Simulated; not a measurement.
# SrNi2As2: levels at named points

How do gap and band edges of SrNi2As2 move from rung to rung, and at what price?

Computed with an electronic-structure code (DFT PBE, scalar-relativistic, plane waves, PAW, unless a step's input says otherwise).

That is the level of the relaxation; later steps name their own.

**Experimental background.**

Q: What are the lattice constants?
A: Single-crystal x-ray diffraction gives a = 4.1374 ± 0.0008 Å and c = 10.188 ± 0.004 Å at 124 K for a plate-like crystal grown from Pb flux [1]. A crystal grown from Bi flux has a = 4.1483 ± 0.0011 Å and c = 10.231 ± 0.003 Å at room temperature [2].

Q: Why do the two cells differ?
A: The warmer cell is longer by 0.011 Å in a and 0.043 Å in c, differences of a size that thermal expansion can explain, though the different fluxes may contribute.

Q: Is it a superconductor?
A: Yes. Specific heat on Pb-flux crystals shows a bulk transition at 0.62 K, located by an equal-area construction; the midpoint of the resistive transition is at 0.66 K [1].

Q: What else does the specific heat give?
A: A fit between 0.7 and 3 K, above the transition, yields an electronic coefficient γ of 8.7 mJ/mol K², and its T³ lattice term corresponds to a Debye temperature of 244 K [1].

Q: What separates these values from a static calculation?
A: Thermal expansion and zero-point motion enlarge the measured cell, while electron–phonon coupling raises γ above its bare band value.

Sources

[1] "Superconductivity in SrNi2As2 Single Crystals" (2008, arXiv:0808.1694)
[2] "Non-Fermi-liquid behaviors associated with a magnetic quantum-critical point in Sr(Co{1-x}Ni{x})2As2 single crystals" (2019, arXiv:1907.08238)

Compared below:

“Superconductivity in SrNi2As2 Single Crystals”, 2008, arxiv:0808.1694 reports, for a bulk crystal of SrNi2As2 at 124 K: lattice constant a 4.1374 ± 0.0008 Å; lattice constant c 10.188 ± 0.004 Å.

The results are compared with them further down.

**1. The starting structure**

It takes space group I4/mmm (No. 139, tetragonal). The conventional cell has a = 3.941 Å, b = 3.941 Å, c = 11.333 Å, α = 90.00°, β = 90.00°, γ = 90.00°. Sr (site symmetry 4/mmm) is surrounded by 8 As at 3.26 Å and 8 Ni at 3.45 Å. Around Ni (site symmetry -4m2) lie 4 As at 2.28 Å. Around As (site symmetry 4mm) lie 4 Ni at 2.28 Å and 4 Sr at 3.26 Å.

As a file:

```cif
data_structure
_symmetry_space_group_name_H-M 'I4/mmm'
_symmetry_Int_Tables_number 139
_cell_length_a 3.9414
_cell_length_b 3.9414
_cell_length_c 11.3334
_cell_angle_alpha 90.000
_cell_angle_beta 90.000
_cell_angle_gamma 90.000
_cell_volume 176.06
loop_
_atom_site_label
_atom_site_type_symbol
_atom_site_symmetry_multiplicity
_atom_site_Wyckoff_symbol
_atom_site_fract_x
_atom_site_fract_y
_atom_site_fract_z
_atom_site_occupancy
Sr1 Sr 2 a 0.00000 0.00000 0.00000 1
Ni1 Ni 4 d 0.00000 0.50000 0.25000 1
As1 As 4 e 0.00000 0.00000 0.35135 1
```

**2. Quick check of gap, pressure and forces**

The input, input.yaml:

```yaml
crystal:
  lattice:
    - [-1.97069697, 1.97069697, 5.66668031]
    - [1.97069697, -1.97069697, 5.66668031]
    - [1.97069697, 1.97069697, -5.66668031]
  atoms:
    - { symbol: Sr, position: [0.0, 0.0, 0.0] }
    - { symbol: Ni, position: [0.75, 0.25, 0.5], spin: 2.0 }
    - { symbol: Ni, position: [0.25, 0.75, 0.5], spin: 2.0 }
    - { symbol: As, position: [0.35135471, 0.35135471, 0.0] }
    - { symbol: As, position: [0.64864529, 0.64864529, 0.0] }
basis:
  ecutwfc: 420
kpoints:
  mp_grid: { grid: [6, 6, 6] }
hamiltonian:
  xc: pbe
scf:
  occupations: { method: gaussian, width: 0.1 }
  lower_state_search: "off"
output:
  forces: true
  stress: true
  eigenvalues: true
  populations: true
magnetization:
  spin_polarized: true
```

Run with:

```bash
> dft run input.yaml --threads 2 --pin off --max-ram 5120MiB --backend cpu --events-out ev --progress --plain --runs-dir out
```

What it wrote, cut to the lines that bear on the results:

```text
[...]
SCF converged after 16 iterations
Magnetization: -0.0000 μB (38.0000 up, 38.0000 down)
Absolute magnetization: 0.0000 μB (∫|ρ↑−ρ↓|, with the PAW one-centre terms)
Spin contamination: 0.0000 ħ² per cell (⟨S²⟩ above its minimum at these occupations)
Per-site moments (μB) at R_I (Å): [(-3.8345585426480554e-7, 1.3433410042681477), (-4.727917513195995e-6, 0.9409281487068865), (-4.727917513173034e-6, 0.9409281487068865), (-7.059004494861023e-7, 0.9409281487068865), (-7.059004492973328e-7, 0.9409281487068865)]
Free energy (F): -24938.978128 eV
[...]
E sigma→0 (E₀):  -24938.965403 eV
Entropy (-TS):   -0.025450 eV (-5.090 meV/atom)
Fermi energy:    13.421855 eV
[...]
  atom   2  Ni     0.00000000     0.00000000     0.00000000
  atom   3  Ni    -0.00000000     0.00000000    -0.00000000
  atom   4  As    -0.00000000     0.00000000     1.18045057
  atom   5  As     0.00000000     0.00000000    -1.18045057
[...]
--- Stress (GPa, compression-positive) ---
       10.371041      -0.000000      -0.000000
       -0.000000      10.371041       0.000000
       -0.000000       0.000000       5.993925
  P = ⅓ Tr σ = 8.9120 GPa (89.120 kbar)
--- Band table (eV; the first three rows and the last of 60) ---
[...]
--- Löwdin populations: 5 sites ---
  site symbol       q [e]    m [muB]
     0     Sr      8.4106     0.0000
     1     Ni     17.5495    -0.0000
     2     Ni     17.5495    -0.0000
     3     As     15.8098    -0.0000
     4     As     15.8098    -0.0000
  spilling = 0.011461 (of n_electrons = 76.000000)
```

Wall time 14 s (2 threads of Arm Neoverse V2, shared host); peak memory 0.51 GiB.

Site by site:

```
atom  Löwdin electrons
 Sr1              8.41
 Ni2             17.55
 Ni3             17.55
 As4             15.81
 As5             15.81
```

The Löwdin counts miss 0.87 of the 76 electrons, which the atomic orbitals do not span, so they are no charges.

The probe gives pressure 8.9 GPa, largest force 1.18 eV/Å, gap on this mesh none (metal). With stress or forces this large, a rough relaxation on a coarse mesh goes ahead of the careful one.

[end of part 1 of 4]
